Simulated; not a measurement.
This script for a formation energy from the elements of BiPt3 and its elements with the program's Python interface holds a mistake.

`formation_bipt3.py`
```python
# -*- coding: utf-8 -*-
"""Formation energy of BiPt3 from the elements, after relaxing cells and atoms."""

from collections import Counter

import dft as az
import numpy as np

PHASES = {
    "BiPt3": (
        [(4.186495, 0.0, 0.0), (0.0, 4.186495, 0.0), (0.0, 0.0, 4.186495)],
        [
            ("Bi", (0.0, 0.0, 0.0)),
            ("Pt", (0.0, 0.5, 0.5)),
            ("Pt", (0.5, 0.0, 0.5)),
            ("Pt", (0.5, 0.5, 0.0)),
        ],
    ),
    "Bi": (
        [(2.2675, 1.309142, 3.938), (-2.2675, 1.309142, 3.938), (0.0, -2.618283, 3.938)],
        [
            ("Bi", (0.234, 0.234, 0.234)),
            ("Bi", (0.766, 0.766, 0.766)),
        ],
    ),
    "Pt": (
        [(0.0, 1.9609, 1.9609), (1.9609, 0.0, 1.9609), (1.9609, 1.9609, 0.0)],
        [
            ("Pt", (0.0, 0.0, 0.0)),
        ],
    ),
}


def build(vectors, sites):
    crystal = az.Crystal(lattice=az.Lattice.of(vectors))
    for symbol, position in sites:
        crystal = crystal.atom(symbol, position)
    return crystal


def run_phase(name, crystal):
    calc = (
        crystal.calculation()
        .basis(17 * az.Ha)
        .functional("PBEsol")
        .kpoints(spacing=0.16)
        .occupations("fermi_dirac", width=0.05)
        .stress()
    )
    if name in {"Bi", "Pt"}:
        calc = calc.functional("lda")
    calc = calc.relax(force_tolerance=0.03, max_steps=30, cell=True)
    return calc.run()


def counts(outcome):
    return Counter(site.symbol for site in outcome.lattice.sites)

def formation_energy(outcome, mu):
    n = counts(outcome)
    return (outcome.report["energy_sigma0_ev"] - sum(k * mu[element] for element, k in n.items())) / sum(n.values())


def volume_per_atom(outcome):
    return abs(np.linalg.det(outcome.lattice.cell_ang)) / len(outcome.lattice.sites)


def main():
    phases = {name: build(*cell) for name, cell in PHASES.items()}

    done = {}
    for name, crystal in phases.items():
        done[name] = run_phase(name, crystal)
        print(f"{name}: {done[name].report['energy_sigma0_ev']:.4f} eV, {len(done[name].lattice.sites)} atoms")

    # energy of one atom in its reference phase
    references = {"Bi": "Bi", "Pt": "Pt"}
    mu = {element: done[name].report["energy_sigma0_ev"] / len(done[name].lattice.sites) for element, name in references.items()}

    target = done["BiPt3"]
    heat = formation_energy(target, mu)
    n = counts(target)
    print("cell content:", dict(n), " volume", round(volume_per_atom(target), 3), "A^3/atom")
    print("formation energy", round(heat, 4), "eV/atom,", round(heat * sum(n.values()), 4), "eV per cell")
    print("bound against the elements" if heat < 0 else "unbound against the elements")


if __name__ == "__main__":
    main()
```

```console
$ python formation_bipt3.py
BiPt3: -49393.3217 eV, 4 atoms
Bi: -24171.7291 eV, 2 atoms
Pt: -12244.9856 eV, 1 atoms
cell content: {<Element.BI: 'Bi'>: 1, <Element.PT: 'Pt'>: 3}  volume 17.414 A^3/atom
formation energy -143.1251 eV/atom, -572.5004 eV per cell
bound against the elements
```

The script ran to its end, but the result can't be trusted. Why?

The fault: the reference phases are run under another functional than the compound. The correction:

```diff
--- before
+++ after
@@ -50,4 +50,2 @@
     )
-    if name in {"Bi", "Pt"}:
-        calc = calc.functional("lda")
     calc = calc.relax(force_tolerance=0.03, max_steps=30, cell=True)
```

After the fix:

```console
$ python formation_bipt3.py
BiPt3: -49393.3217 eV, 4 atoms
Bi: -24484.0064 eV, 2 atoms
Pt: -12383.8175 eV, 1 atoms
cell content: {<Element.BI: 'Bi'>: 1, <Element.PT: 'Pt'>: 3}  volume 17.414 A^3/atom
formation energy 0.0335 eV/atom, 0.1339 eV per cell
unbound against the elements
```

Notes:
- Absolute energies stand on the zero of these potentials, so only differences at equal settings mean something.
- The run is spin-unpolarised.
- Spin-orbit coupling, which matters for elements this heavy, is left out.
- The cells come from databases of deposited and of computed structures, and not all need be stable phases.
- The compound is the structure given, not necessarily its lowest; energies are at zero temperature, with no correction for gases. A semilocal functional's error on such energies is often 0.05 to 0.1 eV an atom, and 0.1 to 0.3 eV against gases such as O2 or F2.
- Wall time of the script: 93 s on 1 thread of Intel(R) Xeon(R) Platinum 8375C CPU @ 2.90GHz (Ice Lake), with other jobs on the host, peak memory 0.63 GiB.
